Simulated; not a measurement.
**Y: a listed cell, distorted in several ways**

Aim: see how energy, forces, stress and gap of Y answer to further strains and shifts, swapped elements, distortions that keep the symmetry. Nothing is relaxed unless a step says so.

Computed with an electronic-structure code (DFT PBE, scalar-relativistic, plane waves, PAW, unless a step's input says otherwise).

1 further run of the same task is left out (set aside as unsound or not needed).

### 1 The system as given

It takes space group P6_3/mmc (No. 194, hexagonal). The conventional cell has a = 3.651 Å, b = 3.651 Å, c = 5.747 Å, α = 90.00°, β = 90.00°, γ = 120.00°. Around Y (site symmetry -6m2) lie 12 Y at 3.56 to 3.65 Å.

As a file:

```
Y
1.0
     3.65150    0.00000    0.00000
    -1.82575    3.16229    0.00000
     0.00000    0.00000    5.74740
Y
2
Direct
  0.33333 0.66667 0.25000
  0.66667 0.33333 0.75000
```

The structure comes from the Crystallography Open Database.

### 2 A distortion that keeps the symmetry

Against the listed cell: strain xx, yy, zz, yz, xz, xy = +2.8, +2.8, +1.3, +0.0, +0.0, +0.0 %.

File input.yaml:

```yaml
crystal:
  lattice:
    - [3.7541428807, 0.0, 0.0]
    - [-1.8770714403, 3.2511831041, 0.0]
    - [0.0, 0.0, 5.822748414]
  atoms:
    - { symbol: "Y", position: [0.3333333333, 0.6666666667, 0.25] }
    - { symbol: "Y", position: [0.6666666667, 0.3333333333, 0.75] }
basis:
  ecutwfc: 420
kpoints:
  mp_grid: { grid: [15, 15, 8] }
hamiltonian:
  xc: pbe
scf:
  occupations: { method: gaussian, width: 0.1 }
output:
  forces: true
  stress: true
  eigenvalues: true
```

On the command line:

```console
> dft run input.yaml --threads 1 --pin off --max-ram 1331MiB --backend cpu --events-out ev --progress --plain --runs-dir out
```

Standard output, shortened:

```text
Warning: RAYON_NUM_THREADS=1 ignored (pool sized by the plan → 1); use --threads N
[...]
Pseudopotentials: kind: paw
Pseudopotential: Y, paw, valence charge 11, recommended cutoff 420 eV (normal), Y.paw
Functional definition: PBE
[...]
Crystal: 2 atoms, lattice volume = 71.069 Å³
Basis set: ecut = 420 eV, 1411 PW (Γ), exchange–correlation on 54×54×80 points (8 copies of the dense FFT grid, shifted against one another)
Bands: 15, of which v1, the nominal top of the filled ones, is band 11 counted from 1 (10 counted from 0)
Symmetry: 24 space group operations
Space group: P63/mmc (ITA 194), of the structure as read, at distance tolerance 4.1e-5 Å
k-points: 135 of 1800
[...]
SCF iter   1: F=—  HF=-7697.295314 eV  |F-HF|=—  |Δ(HF+E_count)|=         —  Δρ=1.66e-3  dr2=1.61e-3  ethr=1.77e-3  ⟨swp⟩=4.3  Hψ=8766  notcnv=0
[...]
SCF iter   6: F=-7697.296505 eV  HF=-7697.296505 eV  |F-HF|=3.91e-9  |Δ(HF+E_count)|=   2.60e-8  Δρ=3.28e-6  dr2=6.34e-9  ethr=1.33e-10  ⟨swp⟩=2.3  Hψ=6973  notcnv=0
[...]
SCF converged after 6 iterations
Free energy (F): -7697.296505 eV
[...]
E sigma→0 (E₀):  -7697.286098 eV
Entropy (-TS):   -0.020814 eV (-10.407 meV/atom)
Fermi energy:    8.472997 eV
[...]
--- Forces (eV/Å), atoms counted from 1 ---
  atom   1  Y      0.00000000    -0.00000000     0.00000000
  atom   2  Y      0.00000000     0.00000000     0.00000000
[...]
--- Stress (GPa, compression-positive) ---
       -2.865470      -0.000000       0.000000
       -0.000000      -2.865470       0.000000
        0.000000       0.000000      -2.779514
  P = ⅓ Tr σ = -2.8368 GPa (-28.368 kbar)
--- Band table (eV; the first three rows and the last of 135) ---
  k-point 0: bands = ["-34.3848", "-34.3304", "-14.5880", "-14.2271", "-14.2271", "-14.1531", "-14.1531", "-14.1191", "3.9537", "6.7627", "9.2141", "10.1369", "10.1369", "10.4962", "10.7010"]
[...]
```

Run time: 12 s. Hardware: 1 thread of an x86-64 CPU, shared host; peak memory 0.43 GiB.

### 3 One element swapped, cell strained: Y → Sc, first probe

Against the listed cell: Sc takes all sites of Y, and lengths are scaled by 0.937 as a first guess of the size; strain xx, yy, zz, yz, xz, xy = -3.6, -3.6, -2.1, +0.0, +0.0, +0.0 %.

File input.yaml:

```yaml
crystal:
  lattice:
    - [3.2972134845, 0.0, 0.0]
    - [-1.6486067422, 2.8554706393, 0.0]
    - [0.0, 0.0, 5.2705261222]
  atoms:
    - { symbol: Sc, position: [0.3333333333, 0.6666666667, 0.25] }
    - { symbol: Sc, position: [0.6666666667, 0.3333333333, 0.75] }
basis:
  ecutwfc: 420
kpoints:
  mp_grid: { grid: [6, 6, 4] }
hamiltonian:
  xc: pbe
scf:
  occupations: { method: gaussian, width: 0.1 }
output:
  forces: true
  stress: true
  eigenvalues: true
```

On the command line:

```console
> dft run input.yaml --threads 1 --pin off --max-ram 1331MiB --backend cpu --events-out ev --progress --plain --runs-dir out
```

Standard output, shortened:

```text
[...]
SCF converged after 6 iterations
Free energy (F): -4271.632328 eV
[...]
E sigma→0 (E₀):  -4271.624202 eV
Entropy (-TS):   -0.016252 eV (-8.126 meV/atom)
Fermi energy:    9.197230 eV
[...]
--- Forces (eV/Å), atoms counted from 1 ---
  atom   1  Sc     0.00000000     0.00000000     0.00000000
  atom   2  Sc    -0.00000000    -0.00000000    -0.00000000
[...]
--- Stress (GPa, compression-positive) ---
        0.446074      -0.000000       0.000000
       -0.000000       0.446074      -0.000000
        0.000000      -0.000000      -2.106205
  P = ⅓ Tr σ = -0.4047 GPa (-4.047 kbar)
--- Band table (eV; the first three rows and the last of 21) ---
  k-point 0: bands = ["-40.2514", "-40.1890", "-19.0497", "-18.7309", "-18.7309", "-18.6741", "-18.6741", "-18.6466", "4.0694", "7.5132", "9.5953", "10.7865", "10.7865", "10.8905", "11.1938"]
[...]
```

Run time: 1.8 s. Hardware: 1 thread of an x86-64 CPU, shared host; peak memory 0.31 GiB.

### 4 Substitution of an element, cell strained: Y → Sc

Changes to input.yaml since step 3:

```diff
@@ -11,3 +11,3 @@
 kpoints:
-  mp_grid: { grid: [6, 6, 4] }
+  mp_grid: { grid: [15, 15, 8] }
 hamiltonian:
```

On the command line:

```console
> dft run input.yaml --threads 1 --pin off --max-ram 1331MiB --backend cpu --events-out ev --progress --plain --runs-dir out
```

Standard output, shortened:

```text
Warning: RAYON_NUM_THREADS=1 ignored (pool sized by the plan → 1); use --threads N
[...]
[... 1 set-up line as earlier in the session ...]
Pseudopotential: Sc, paw, valence charge 11, recommended cutoff 420 eV (normal), Sc.paw
[... 1 set-up line as earlier in the session ...]
[...]
Crystal: 2 atoms, lattice volume = 49.623 Å³
Basis set: ecut = 420 eV, 977 PW (Γ), exchange–correlation on 48×48×72 points (8 copies of the dense FFT grid, shifted against one another)
Bands: 15, of which v1, the nominal top of the filled ones, is band 11 counted from 1 (10 counted from 0)
[... 1 set-up line as earlier in the session ...]
Space group: P63/mmc (ITA 194), of the structure as read, at distance tolerance 3.7e-5 Å
k-points: 135 of 1800
[...]
SCF iter   1: F=—  HF=-4271.622583 eV  |F-HF|=—  |Δ(HF+E_count)|=         —  Δρ=1.99e-3  dr2=1.91e-3  ethr=1.77e-3  ⟨swp⟩=3.1  Hψ=8315  notcnv=0
[...]
SCF iter   6: F=-4271.621840 eV  HF=-4271.621840 eV  |F-HF|=7.55e-11  |Δ(HF+E_count)|=   3.66e-9  Δρ=7.24e-7  dr2=1.75e-10  ethr=2.64e-11  ⟨swp⟩=1.1  Hψ=6241  notcnv=0
[...]
SCF converged after 6 iterations
Free energy (F): -4271.621840 eV
[...]
E sigma→0 (E₀):  -4271.610708 eV
Entropy (-TS):   -0.022266 eV (-11.133 meV/atom)
Fermi energy:    9.185927 eV
[...]
--- Forces (eV/Å), atoms counted from 1 ---
  atom   1  Sc     0.00000000     0.00000000     0.00000000
  atom   2  Sc     0.00000000     0.00000000    -0.00000000
[...]
--- Stress (GPa, compression-positive) ---
        0.343201      -0.000000       0.000000
       -0.000000       0.343201      -0.000000
        0.000000      -0.000000      -1.625457
  P = ⅓ Tr σ = -0.3130 GPa (-3.130 kbar)
--- Band table (eV; the first three rows and the last of 135) ---
  k-point 0: bands = ["-40.2537", "-40.1913", "-19.0599", "-18.7291", "-18.7291", "-18.6723", "-18.6723", "-18.6570", "4.0693", "7.5129", "9.5920", "10.7896", "10.7896", "10.8848", "11.1970"]
[...]
```

Wall time 7.6 s (1 thread of an x86-64 CPU, shared host); peak memory 0.39 GiB.

### 5 The same system, input altered

Changes to input.yaml since step 4:

```diff
@@ -15,6 +15,7 @@
 scf:
-  occupations: { method: gaussian, width: 0.1 }
+  occupations: { method: fermi_dirac, width: 5.0 }
+  max_iter: 100
 output:
   forces: true
+  eigenvalues: true
   stress: true
-  eigenvalues: true
```

On the command line:

```console
> dft run input.yaml --threads 1 --pin off --max-ram 1331MiB --backend cpu --events-out ev --progress --plain --runs-dir out
```

Standard output, shortened:

```text
Warning: RAYON_NUM_THREADS=1 ignored (pool sized by the plan → 1); use --threads N
band count auto-derived: 102 (N_el = 22.0; filled up to band 11; 15 by the electrons, moments and atoms)
[...]
[... 3 set-up lines as earlier in the session ...]
[...]
Crystal: 2 atoms, lattice volume = 49.623 Å³
Basis set: ecut = 420 eV, 977 PW (Γ), exchange–correlation on 48×48×72 points (8 copies of the dense FFT grid, shifted against one another)
Bands: 102, of which v1, the nominal top of the filled ones, is band 11 counted from 1 (10 counted from 0)
[... 2 set-up lines as earlier in the session ...]
k-points: 135 of 1800
[...]
SCF iter   1: F=—  HF=-4328.633976 eV  |F-HF|=—  |Δ(HF+E_count)|=         —  Δρ=7.15e-2  dr2=3.37e0  ethr=1.77e-3  ⟨swp⟩=4.1  Hψ=49827  notcnv=0
[...]
SCF iter   6: F=-4327.417620 eV  HF=-4327.417620 eV  |F-HF|=2.34e-9  |Δ(HF+E_count)|=   6.95e-8  Δρ=2.83e-6  dr2=4.07e-9  ethr=4.55e-10  ⟨swp⟩=5.8  Hψ=42181  notcnv=0
[...]
SCF converged after 6 iterations
Free energy (F): -4327.417620 eV
[...]
E sigma→0 (E₀):  -4286.106954 eV
Entropy (-TS):   -82.621332 eV (-41310.666 meV/atom)
Fermi energy:    5.271786 eV
[...]
--- Forces (eV/Å), atoms counted from 1 ---
  atom   1  Sc     0.00000000    -0.00000000     0.00000000
  atom   2  Sc    -0.00000000     0.00000000    -0.00000000
[...]
--- Stress (GPa, compression-positive) ---
       52.269048       0.000000      -0.000000
        0.000000      52.269048      -0.000000
       -0.000000      -0.000000      53.592684
  P = ⅓ Tr σ = 52.7103 GPa (527.103 kbar)
--- Band table (eV; the first three rows and the last of 135) ---
[...]
```

It took 36 s on 1 thread of an x86-64 CPU, shared host; peak memory 0.73 GiB.

### 6 A look at that input

The run converged and reported no error. It gives a pressure of 53 GPa, far from the sound run.

In the input, scf.occupations.method is fermi_dirac; scf.occupations.width is 5.0. The width is far wider than usual, so occupations near the Fermi level are blurred and the entropy term grows. A Fermi-Dirac width of 5 eV is an electron temperature of 58000 K.

The way back: set scf.occupations.method to gaussian and scf.occupations.width to 0.1.

| run | ending | energy change | pressure (GPa) | gap (eV) | force (eV/Å) | cycles | time |
| --- | --- | --- | --- | --- | --- | --- | --- |
| step 4 | converged | 0 | -0.3 | 0.00 | 0.00 | 6 | 7.6 s |
| altered | converged | -7.25 eV/atom (σ→0) | 52.7 | 0.00 | 0.00 | 6 | 36 s |

Changing the smearing moves the energy by -7.25 eV/atom (σ→0 values), and the pressure goes from -0.3 to 52.7 GPa. Cost: 36 s against 7.6 s.

### 7 A change within the space group

Against the listed cell: strain xx, yy, zz, yz, xz, xy = +5.5, +5.5, +2.5, +0.0, +0.0, +0.0 %.

File input.yaml:

```yaml
crystal:
  lattice:
    - [3.8516013953, 0.0, 0.0]
    - [-1.9258006976, 3.3355846535, 0.0]
    - [0.0, 0.0, 5.88993552]
  atoms:
    - { symbol: "Y", position: [0.3333333333, 0.6666666667, 0.25] }
    - { symbol: "Y", position: [0.6666666667, 0.3333333333, 0.75] }
basis:
  ecutwfc: 420
kpoints:
  mp_grid: { grid: [15, 15, 8] }
hamiltonian:
  xc: pbe
scf:
  occupations: { method: gaussian, width: 0.1 }
output:
  forces: true
  stress: true
  eigenvalues: true
```

On the command line:

```console
> dft run input.yaml --threads 1 --pin off --max-ram 1331MiB --backend cpu --events-out ev --progress --plain --runs-dir out
```

Standard output, shortened:

```text
Warning: RAYON_NUM_THREADS=1 ignored (pool sized by the plan → 1); use --threads N
[...]
[... 3 set-up lines as earlier in the session ...]
[...]
Crystal: 2 atoms, lattice volume = 75.670 Å³
Basis set: ecut = 420 eV, 1495 PW (Γ), exchange–correlation on 54×54×80 points (8 copies of the dense FFT grid, shifted against one another)
Bands: 15, of which v1, the nominal top of the filled ones, is band 11 counted from 1 (10 counted from 0)
[... 1 set-up line as earlier in the session ...]
Space group: P63/mmc (ITA 194), of the structure as read, at distance tolerance 4.2e-5 Å
k-points: 135 of 1800
[...]
SCF iter   1: F=—  HF=-7697.185133 eV  |F-HF|=—  |Δ(HF+E_count)|=         —  Δρ=1.74e-3  dr2=2.12e-3  ethr=1.77e-3  ⟨swp⟩=4.2  Hψ=8708  notcnv=0
[...]
SCF iter   6: F=-7697.186495 eV  HF=-7697.186495 eV  |F-HF|=3.45e-9  |Δ(HF+E_count)|=   3.04e-8  Δρ=2.85e-6  dr2=5.93e-9  ethr=1.20e-10  ⟨swp⟩=2.4  Hψ=6802  notcnv=0
[...]
SCF converged after 6 iterations
Free energy (F): -7697.186495 eV
[...]
E sigma→0 (E₀):  -7697.175104 eV
Entropy (-TS):   -0.022782 eV (-11.391 meV/atom)
Fermi energy:    7.828887 eV
[...]
--- Forces (eV/Å), atoms counted from 1 ---
  atom   1  Y      0.00000000    -0.00000000     0.00000000
  atom   2  Y     -0.00000000     0.00000000     0.00000000
[...]
--- Stress (GPa, compression-positive) ---
       -4.860233      -0.000000       0.000000
        0.000000      -4.860233       0.000000
        0.000000       0.000000      -4.073039
  P = ⅓ Tr σ = -4.5978 GPa (-45.978 kbar)
--- Band table (eV; the first three rows and the last of 135) ---
  k-point 0: bands = ["-35.2017", "-35.1584", "-15.3479", "-15.0611", "-15.0611", "-14.9962", "-14.9962", "-14.9592", "3.4204", "6.2315", "8.5091", "9.4119", "9.4119", "9.8442", "9.9517"]
[...]
```

Wall time 12 s (1 thread of an x86-64 CPU, shared host); peak memory 0.43 GiB.

### 8 Changed: hubbard.sites [{species: Y, l: d, u_eff: 1.0}], hubbard.double_counting fll, accuracy low

Changes to input.yaml since step 7:

```diff
@@ -14,2 +14,3 @@
   xc: pbe
+  hubbard: { sites: [{ species: "Y", l: d, u_eff: 1.0 }], double_counting: fll }
 scf:
@@ -18,3 +19,4 @@
   forces: true
+  eigenvalues: true
   stress: true
-  eigenvalues: true
+accuracy: low
```

On the command line:

```console
> dft run input.yaml --threads 1 --pin off --max-ram 1331MiB --backend cpu --events-out ev --progress --plain --runs-dir out
```

Standard output, shortened:

```text
Warning: RAYON_NUM_THREADS=1 ignored (pool sized by the plan → 1); use --threads N
Y: projections on atomic orbitals take those of the free atom [Ar 3d10] 4s2 4p6 4d1 5s2, of charge +0.00 (hamiltonian.pseudopotentials.projection_atoms); the dataset's partial waves leave at most 3.7e-6 of an orbital's norm unspanned inside its sphere
[...]
[... 3 set-up lines as earlier in the session ...]
[...]
Crystal: 2 atoms, lattice volume = 75.670 Å³
Basis set: ecut = 420 eV, 1495 PW (Γ), exchange–correlation on 54×54×80 points (8 copies of the dense FFT grid, shifted against one another)
Bands: 15, of which v1, the nominal top of the filled ones, is band 11 counted from 1 (10 counted from 0)
[... 2 set-up lines as earlier in the session ...]
k-points: 135 of 1800
[...]
SCF iter   7: F=-7695.588031 eV  HF=-7695.588031 eV  |F-HF|=5.48e-10  |Δ(HF+E_count)|=   6.34e-8  Δρ=2.26e-6  dr2=4.76e-9  ethr=4.55e-10  ⟨swp⟩=3.9  Hψ=5910  notcnv=0
[...]
SCF converged after 7 iterations
Free energy (F): -7695.588031 eV
[...]
E sigma→0 (E₀):  -7695.575928 eV
Entropy (-TS):   -0.024206 eV (-12.103 meV/atom)
Fermi energy:    8.075437 eV
[...]
--- Forces (eV/Å), atoms counted from 1 ---
  atom   1  Y     -0.00000000    -0.00000000     0.00000000
  atom   2  Y     -0.00000000     0.00000000     0.00000000
[...]
--- Stress (GPa, compression-positive) ---
       -3.781400       0.000000       0.000000
       -0.000000      -3.781400       0.000000
        0.000000       0.000000      -2.906474
  P = ⅓ Tr σ = -3.4898 GPa (-34.898 kbar)
--- Band table (eV; the first three rows and the last of 135) ---
  k-point 0: bands = ["-35.2626", "-35.2121", "-15.3997", "-15.1163", "-15.1163", "-15.0516", "-15.0516", "-15.0130", "3.4155", "6.4445", "8.5029", "9.6994", "9.6994", "10.0932", "10.2357"]
[...]
Occupation matrices written to <dir>
```

Run time: 21 s. Hardware: 1 thread of an x86-64 CPU, shared host; peak memory 0.55 GiB.

| run | ending | energy change | pressure (GPa) | gap (eV) | force (eV/Å) | cycles | time |
| --- | --- | --- | --- | --- | --- | --- | --- |
| step 7 | converged | 0 | -4.6 | 0.00 | 0.00 | 6 | 12 s |
| variant | converged | +799.2 meV/atom (U changed: no physical gain or loss) | -3.5 | 0.00 | 0.00 | 7 | 21 s |

Changing the Hubbard U moves the energy by +799.2 meV/atom, and the pressure goes from -4.6 to -3.5 GPa. The U term adds an energy of its own, so the shift says nothing about which run is better. Cost: 7 SCF cycles against 6, 21 s against 12 s.

### 9 A distortion that keeps the symmetry

Against the listed cell: strain xx, yy, zz, yz, xz, xy = +0.1, +0.1, -5.9, +0.0, +0.0, +0.0 %.

Changes to input.yaml since step 7:

```diff
@@ -2,5 +2,5 @@
   lattice:
-    - [3.8516013953, 0.0, 0.0]
-    - [-1.9258006976, 3.3355846535, 0.0]
-    - [0.0, 0.0, 5.88993552]
+    - [3.6545664965, 0.0, 0.0]
+    - [-1.8272832482, 3.1649474257, 0.0]
+    - [0.0, 0.0, 5.407383816]
   atoms:
@@ -11,3 +11,3 @@
 kpoints:
-  mp_grid: { grid: [15, 15, 8] }
+  mp_grid: { grid: [12, 12, 8] }
 hamiltonian:
```

On the command line:

```console
> dft run input.yaml --threads 1 --pin off --max-ram 1331MiB --backend cpu --events-out ev --progress --plain --runs-dir out
```

Standard output, shortened:

```text
Warning: RAYON_NUM_THREADS=1 ignored (pool sized by the plan → 1); use --threads N
[...]
[... 3 set-up lines as earlier in the session ...]
[...]
Crystal: 2 atoms, lattice volume = 62.545 Å³
Basis set: ecut = 420 eV, 1183 PW (Γ), exchange–correlation on 50×50×80 points (8 copies of the dense FFT grid, shifted against one another)
Bands: 15, of which v1, the nominal top of the filled ones, is band 11 counted from 1 (10 counted from 0)
[... 1 set-up line as earlier in the session ...]
Space group: P63/mmc (ITA 194), of the structure as read, at distance tolerance 4.0e-5 Å
k-points: 95 of 1152
[...]
SCF iter   1: F=—  HF=-7697.306589 eV  |F-HF|=—  |Δ(HF+E_count)|=         —  Δρ=1.89e-3  dr2=2.39e-3  ethr=1.77e-3  ⟨swp⟩=4.4  Hψ=6275  notcnv=0
[...]
SCF iter   6: F=-7697.306828 eV  HF=-7697.306828 eV  |F-HF|=3.96e-8  |Δ(HF+E_count)|=   2.14e-7  Δρ=1.01e-5  dr2=5.51e-8  ethr=4.55e-10  ⟨swp⟩=5.3  Hψ=6240  notcnv=0
[...]
SCF converged after 6 iterations
Free energy (F): -7697.306828 eV
[...]
E sigma→0 (E₀):  -7697.298855 eV
Entropy (-TS):   -0.015947 eV (-7.973 meV/atom)
Fermi energy:    9.864109 eV
[...]
--- Forces (eV/Å), atoms counted from 1 ---
  atom   1  Y      0.00000000    -0.00000000    -0.00000000
  atom   2  Y     -0.00000000     0.00000000     0.00000000
[...]
--- Stress (GPa, compression-positive) ---
        1.162487      -0.000000       0.000000
       -0.000000       1.162487      -0.000000
        0.000000      -0.000000       4.297325
  P = ⅓ Tr σ = 2.2074 GPa (22.074 kbar)
--- Band table (eV; the first three rows and the last of 95) ---
  k-point 0: bands = ["-32.6528", "-32.5399", "-13.0484", "-12.4857", "-12.4857", "-12.3472", "-12.3472", "-12.2700", "5.1887", "8.0368", "11.3478", "11.5781", "11.5781", "12.3445", "12.3445"]
[...]
```

Run time: 7.8 s. Hardware: 1 thread of an x86-64 CPU, shared host; peak memory 0.38 GiB.

### 10 Changing settings: xc rpbe, eigensolver.kind davidson

Changes to input.yaml since step 9:

```diff
@@ -13,8 +13,9 @@
 hamiltonian:
-  xc: pbe
+  xc: rpbe
 scf:
   occupations: { method: gaussian, width: 0.1 }
+  eigensolver: { kind: davidson }
 output:
   forces: true
+  eigenvalues: true
   stress: true
-  eigenvalues: true
```

On the command line:

```console
> dft run input.yaml --threads 1 --pin off --max-ram 1331MiB --backend cpu --events-out ev --progress --plain --runs-dir out
```

Standard output, shortened:

```text
Warning: RAYON_NUM_THREADS=1 ignored (pool sized by the plan → 1); use --threads N
[...]
[... 2 set-up lines as earlier in the session ...]
Functional definition: RPBE
[...]
Crystal: 2 atoms, lattice volume = 62.545 Å³
Basis set: ecut = 420 eV, 1183 PW (Γ), exchange–correlation on 50×50×80 points (8 copies of the dense FFT grid, shifted against one another)
Bands: 15, of which v1, the nominal top of the filled ones, is band 11 counted from 1 (10 counted from 0)
[... 2 set-up lines as earlier in the session ...]
k-points: 95 of 1152
[...]
SCF iter   1: F=—  HF=-7710.854143 eV  |F-HF|=—  |Δ(HF+E_count)|=         —  Δρ=2.61e-3  dr2=3.31e-3  ethr=1.77e-3  ⟨swp⟩=5.3  Hψ=5776  notcnv=0
[...]
SCF iter   6: F=-7710.856660 eV  HF=-7710.856660 eV  |F-HF|=8.84e-10  |Δ(HF+E_count)|=   2.67e-8  Δρ=1.99e-6  dr2=1.49e-9  ethr=3.40e-10  ⟨swp⟩=3.4  Hψ=3271  notcnv=0
[...]
SCF converged after 6 iterations
Free energy (F): -7710.856660 eV
[...]
E sigma→0 (E₀):  -7710.848737 eV
Entropy (-TS):   -0.015846 eV (-7.923 meV/atom)
Fermi energy:    9.960371 eV
[...]
--- Forces (eV/Å), atoms counted from 1 ---
  atom   1  Y      0.00000000    -0.00000000    -0.00000000
  atom   2  Y     -0.00000000     0.00000000     0.00000000
[...]
--- Stress (GPa, compression-positive) ---
        2.743508      -0.000000       0.000000
        0.000000       2.743508      -0.000000
        0.000000      -0.000000       5.988632
  P = ⅓ Tr σ = 3.8252 GPa (38.252 kbar)
--- Band table (eV; the first three rows and the last of 95) ---
  k-point 0: bands = ["-32.5978", "-32.4857", "-12.9892", "-12.4300", "-12.4300", "-12.2928", "-12.2928", "-12.2176", "5.2949", "8.1444", "11.4192", "11.6942", "11.6942", "12.4627", "12.4627"]
[...]
```

It took 11 s on 1 thread of an x86-64 CPU, shared host; peak memory 0.36 GiB.

| run | ending | energy change | pressure (GPa) | gap (eV) | force (eV/Å) | cycles | time |
| --- | --- | --- | --- | --- | --- | --- | --- |
| step 9 | converged | - | 2.2 | 0.00 | 0.00 | 6 | 7.8 s |
| variant | converged | not comparable | 3.8 | 0.00 | 0.00 | 6 | 11 s |

Total energies don't compare across a change of functional; the pressure goes from 2.2 to 3.8 GPa. At this fixed cell a higher pressure means that this functional prefers a larger volume than the reference. Cost: 11 s against 7.8 s.

### 11 Results

| step | case | energy (meV/atom) | pressure (GPa) | largest force (eV/Å) | gap on the mesh (eV) |
| --- | --- | --- | --- | --- | --- |
| 2 | a distortion that keeps the symmetry | +0.0 | -2.8 | 0.00 | 0.00 |
| 4 | substitution of an element, cell strained: Y → Sc | n/a | -0.3 | 0.00 | 0.00 |
| 7 | a change within the space group | +55.5 | -4.6 | 0.00 | 0.00 |
| 9 | a distortion that keeps the symmetry | -6.4* | 2.2 | 0.00 | 0.00 |

Energies are counted from step 2, with the smearing taken to zero; a star marks another k mesh, which can shift energies by itself, so starred rows don't rank against the others. Other atoms or functionals have another zero of energy (n/a). A gap of 0.00 means none on the mesh at this level.

The distorted cells of the listed formula and level show no gap on the mesh.
